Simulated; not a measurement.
# CO2: lattice vibrations and screening, part 2 of 2

This session takes CO2 and sets out to get the zone-centre modes and read the electric field gradients at the nuclei.

DFT PBE+D3(BJ), scalar-relativistic, plane waves, PAW. Earlier steps stand in the parts before.

### Step 3. Electric field gradients at the nuclei

The input, input.yaml:

```yaml
crystal:
  lattice:
    - [5.7201261039, 0.0, 0.0]
    - [0.0, 5.7201261039, 0.0]
    - [0.0, 0.0, 5.7201261039]
  atoms:
    - { symbol: C, position: [0.0, 0.0, 0.0] }
    - { symbol: C, position: [0.5, 0.0, 0.5] }
    - { symbol: C, position: [0.5, 0.5, 0.0] }
    - { symbol: C, position: [0.0, 0.5, 0.5] }
    - { symbol: O, position: [0.1179851893, 0.1179851893, 0.1179851893] }
    - { symbol: O, position: [0.3820148107, 0.8820148107, 0.6179851893] }
    - { symbol: O, position: [0.6179851893, 0.3820148107, 0.8820148107] }
    - { symbol: O, position: [0.8820148107, 0.6179851893, 0.3820148107] }
    - { symbol: O, position: [0.8820148107, 0.8820148107, 0.8820148107] }
    - { symbol: O, position: [0.6179851893, 0.1179851893, 0.3820148107] }
    - { symbol: O, position: [0.3820148107, 0.6179851893, 0.1179851893] }
    - { symbol: O, position: [0.1179851893, 0.3820148107, 0.6179851893] }
basis:
  ecutwfc: 420
kpoints:
  mp_grid: { grid: [4, 4, 4] }
hamiltonian:
  xc: pbe
  dispersion: d3bj
scf:
  occupations: { method: fixed }
output:
  forces: true
  stress: true
  eigenvalues: true
  efg: {}
checkpoint:
  read: start.run
  write: ck
  compress: false
  write_wavefunctions: false
  write_every: 100000
```

On the command line:

```sh
$ dft run input.yaml --threads 4 --pin off --max-ram 10240MiB --backend cpu --events-out ev --progress --plain --runs-dir out
```

The log of the run:

```text
Warning: RAYON_NUM_THREADS=4 ignored (pool sized by the plan → 4); use --threads N
Engine: dft, x86_64-unknown-linux-gnu
Pseudopotentials: kind: paw
Pseudopotential: C, paw, valence charge 4, recommended cutoff 420 eV (normal), C.paw
Pseudopotential: O, paw, valence charge 6, recommended cutoff 420 eV (normal), O.paw
Functional definition: PBE
  parameter kappa = 0.804
  parameter beta = 0.06672455060314922
  exchange = pbe_x(kappa = kappa, mu = beta*pi^2/3)
  correlation = pbe_c(beta = beta)
Crystal: 12 atoms, lattice volume = 187.162 Å³
Basis set: ecut = 420 eV, 3743 PW (Γ), exchange–correlation on 80×80×80 points (8 copies of the dense FFT grid, shifted against one another)
Bands: 44, of which v1, the nominal top of the filled ones, is band 32 counted from 1 (31 counted from 0)
Symmetry: 24 space group operations
Space group: Pa-3 (ITA 205), of the structure as read, at distance tolerance 5.7e-5 Å
k-points: 11 of 64
Non-local potential: C, projectors of the file, l = 0: 2, l = 1: 2, l = 2: 1
Non-local potential: O, projectors of the file, l = 0: 2, l = 1: 2, l = 2: 1
PAW form: soft (Blöchl's): semilocal exchange-correlation on the pseudo side does not see the compensation charge
PAW one-centre angular grid: C, 110 points (default); XC on 64 Gauss nodes
PAW one-centre angular grid: O, 110 points (default); XC on 64 Gauss nodes
Initial density: read from a saved state, or passed on in memory by an earlier SCF of this step, an earlier step, the calling program or the single point that the run made first
Initial wavefunctions: pseudopotential atomic-orbital guess
Functional: x = pbe(κ = 0.804, μ = 0.2195149727645171), c = pbe(β = 0.06672455060314922)
iter 1 solved again at ethr=1.19e-7 eV; its pass at ethr=3.10e-3 eV (dr2=7.62e-5 eV) is discarded
SCF iter   1: F=—  HF=-5540.440328 eV  |F-HF|=—  |Δ(HF+E_count)|=         —  Δρ=5.87e-7  dr2=3.03e-10  ethr=1.19e-7  ⟨swp⟩=3.0  Hψ=3029  notcnv=0  defer=102
eigensolver tolerance schedule: the retry pair's looser diagonalisation over-reported the residual by 251524.11 of it (diagonalisation noise at an unbounded share of the residual, at the tolerance the schedule requests for it); recorded, not acted on — ethr = c·dr2/N_el stays at c = 1.0e-1
preconditioner: auto → Resta (q_TF=auto, 2.281 Å⁻¹)  ε∞=2.9  [insulator: Δε(μ)=6.742 eV  Ē_g=15.914 eV  n_scr=32 (ndim 8)  ℏωp=21.7 eV  f_vac=0.199  ε∞_Penn≈2.9]
SCF iter   2: F=-5540.440328 eV  HF=-5540.440328 eV  |F-HF|=2.79e-10  |Δ(HF+E_count)|=   1.10e-8  Δρ=5.19e-7  dr2=3.22e-10  ethr=1.00e-12  ⟨swp⟩=12.6  Hψ=2693  notcnv=0
SCF 1 converged in 2 iterations: F = -5540.440328 eV  dr2 = 3.22e-10
SCF converged after 2 iterations
Free energy (F): -5540.440328 eV
Harris-Foulkes:  -5540.440328 eV  (|F-HF|=2.79e-10)
Internal energy: -5540.440328 eV  (E = F + TS)
E sigma→0 (E₀):  -5540.440328 eV
Fermi energy:    -2.522740 eV
--- Per-component energies (eV) ---
  E_band       = -617.393805
  E_kinetic    = 1740.431411
  E_local      = -4934.082472  (includes V_loc(G=0)·N_el)
  E_nonlocal   = 499.858318
  E_hartree    = 1679.564912
  E_xc         = -765.717211
  E_vxc        = -967.690151  (∫ρ·V_xc dr)
  E_paw        = -1663.411504  (= ΣΔE_a)
  E_vpaw       = -315.059684  (= ΣTr[D̂ρ^β])
  E_aug_tail   = 0.019712  (compensation charges beyond the density's cutoff)
  E_ewald      = -2096.318957
  E_disp       = -0.784537  (pairwise vdW)
  E_smearing   = -0.000000  (= −TS)
  E_closure    = -0.000000  (closes the sum)
  Σ components = -5540.440328   (vs F -5540.440328, Δ=0.00e0)
--- Forces (eV/Å), atoms counted from 1 ---
  atom   1  C      0.00000000    -0.00000000     0.00000000
  atom   2  C      0.00000000    -0.00000000     0.00000000
  atom   3  C      0.00000000    -0.00000000    -0.00000000
  atom   4  C      0.00000000    -0.00000000     0.00000000
  atom   5  O      0.00032090     0.00032090     0.00032090
  atom   6  O     -0.00032090    -0.00032090     0.00032090
  atom   7  O      0.00032090    -0.00032090    -0.00032090
  atom   8  O     -0.00032090     0.00032090    -0.00032090
  atom   9  O     -0.00032090    -0.00032090    -0.00032090
  atom  10  O      0.00032090     0.00032090    -0.00032090
  atom  11  O     -0.00032090     0.00032090     0.00032090
  atom  12  O      0.00032090    -0.00032090     0.00032090
  max |Σ_I F_I| component: 7.59e-19 eV/Å
--- Stress (GPa, compression-positive) ---
        0.005040       0.000000       0.000000
        0.000000       0.005040       0.000000
        0.000000       0.000000       0.005040
  P = ⅓ Tr σ = 0.0050 GPa (0.050 kbar)
--- PAW observables at the nuclei: V_zz in 10²¹ V/m², potentials from the cell's mean, atoms counted from 1 ---
  atom   1  C  V_zz =    -2.917984   η = 0.0000   by run symmetry: allowed
            electrostatic potential = -404.172766 V   contact ρ = none
  atom   2  C  V_zz =    -2.917984   η = 0.0000   by run symmetry: allowed
            electrostatic potential = -404.172766 V   contact ρ = none
  atom   3  C  V_zz =    -2.917984   η = 0.0000   by run symmetry: allowed
            electrostatic potential = -404.172766 V   contact ρ = none
  atom   4  C  V_zz =    -2.917984   η = 0.0000   by run symmetry: allowed
            electrostatic potential = -404.172766 V   contact ρ = none
  atom   5  O  V_zz =    +7.180366   η = 0.0000   by run symmetry: allowed
            electrostatic potential = -613.384623 V   contact ρ = none
  atom   6  O  V_zz =    +7.180366   η = 0.0000   by run symmetry: allowed
            electrostatic potential = -613.384623 V   contact ρ = none
  atom   7  O  V_zz =    +7.180366   η = 0.0000   by run symmetry: allowed
            electrostatic potential = -613.384623 V   contact ρ = none
  atom   8  O  V_zz =    +7.180366   η = 0.0000   by run symmetry: allowed
            electrostatic potential = -613.384623 V   contact ρ = none
  atom   9  O  V_zz =    +7.180366   η = 0.0000   by run symmetry: allowed
            electrostatic potential = -613.384623 V   contact ρ = none
  atom  10  O  V_zz =    +7.180366   η = 0.0000   by run symmetry: allowed
            electrostatic potential = -613.384623 V   contact ρ = none
  atom  11  O  V_zz =    +7.180366   η = 0.0000   by run symmetry: allowed
            electrostatic potential = -613.384623 V   contact ρ = none
  atom  12  O  V_zz =    +7.180366   η = 0.0000   by run symmetry: allowed
            electrostatic potential = -613.384623 V   contact ρ = none
--- Band table (eV; the first three rows and the last of 11) ---
  k-point 0: bands = ["-22.9440", "-22.7721", "-22.7721", "-22.7721", "-21.8491", "-21.8491", "-21.8491", "-21.8054", "-7.7222", "-7.7222", "-7.7222", "-7.5729", "-7.0576", "-7.0576", "-7.0576", "-6.4018", "-6.4018", "-6.3624", "-6.2798", "-6.2798", "-6.2798", "-5.8848", "-5.8848", "-5.8848", "-3.1659", "-3.1659", "-3.1659", "-2.6913", "-2.6913", "-2.6913", "-2.5227", "-2.5227", "4.2195", "5.5492", "5.5492", "5.5492", "5.7746", "5.7746", "6.3030", "6.3030", "6.3030", "8.2024", "8.2024", "8.2024"]
  k-point 1: bands = ["-22.9200", "-22.7986", "-22.7719", "-22.7719", "-21.8480", "-21.8478", "-21.8427", "-21.8118", "-7.7600", "-7.7564", "-7.7491", "-7.6583", "-6.9358", "-6.9290", "-6.8929", "-6.4683", "-6.3967", "-6.3534", "-6.3152", "-6.3086", "-6.2306", "-6.0219", "-5.9562", "-5.9377", "-3.0815", "-3.0783", "-3.0654", "-2.7225", "-2.7208", "-2.6565", "-2.6083", "-2.5389", "4.6054", "5.4970", "5.6263", "5.6466", "5.6504", "5.8149", "6.1807", "6.2195", "6.2359", "7.2035", "8.4716", "8.4842"]
  k-point 2: bands = ["-22.8606", "-22.8606", "-22.7717", "-22.7717", "-21.8468", "-21.8468", "-21.8273", "-21.8273", "-7.7799", "-7.7799", "-7.7576", "-7.7576", "-6.7353", "-6.7353", "-6.6870", "-6.6870", "-6.3759", "-6.3759", "-6.3600", "-6.3600", "-6.1274", "-6.1274", "-6.0613", "-6.0613", "-2.9669", "-2.9669", "-2.8299", "-2.8299", "-2.7802", "-2.7802", "-2.5888", "-2.5888", "5.4897", "5.4897", "5.6235", "5.6235", "5.8302", "5.8302", "5.9570", "5.9570", "6.1210", "6.1210", "8.8341", "8.8341"]
  k-point 10: bands = ["-22.8145", "-22.8145", "-22.8145", "-22.8145", "-21.8391", "-21.8391", "-21.8391", "-21.8391", "-7.6818", "-7.6818", "-7.6818", "-7.6818", "-7.0934", "-7.0934", "-7.0934", "-7.0934", "-6.0916", "-6.0916", "-6.0916", "-6.0916", "-6.0459", "-6.0459", "-6.0459", "-6.0459", "-2.8026", "-2.8026", "-2.8026", "-2.8026", "-2.7959", "-2.7959", "-2.7959", "-2.7959", "5.4943", "5.4943", "5.4943", "5.4943", "6.3044", "6.3044", "6.3044", "6.3044", "7.0510", "7.0510", "7.0510", "7.0510"]
```

It took 1.2 s on 4 threads of Intel Xeon 6975P-C (Granite Rapids), shared host; peak memory 0.59 GiB.

Field gradients at the distinct sites:

| atom | V_zz (10²¹ V/m²) | η |
| --- | --- | --- |
| C1 | -2.92 | 0.00 |
| O5 | 7.18 | 0.00 |

### Step 4. Summary of results

The summary covers parts 1 to 2.

| quantity | value |
| --- | --- |
| optical modes at Γ (without the LO field) | 56 to 2338 cm⁻¹ |
| ε∞, principal values | 1.90 |
| ε0 with the ions free | 2.1 |
| mean Born charges | C +1.37, O -0.69 e |
| LO modes for q along x | 57, 101, 628, 647, 2371 cm⁻¹ |
| largest V_zz, in size | 7.18 ×10²¹ V/m² at O |

All optical modes at Γ are real, so no distortion that keeps the cell lowers the energy to second order; that says nothing of other wave vectors. The ions give 10 % of the static dielectric constant. The largest field gradient is at O5 (7.18 ×10²¹ V/m²); where the nucleus has a quadrupole moment, the product sets the coupling seen in NMR or NQR. η is zero at all sites: each lies on an axis of threefold or higher symmetry, or has no gradient.
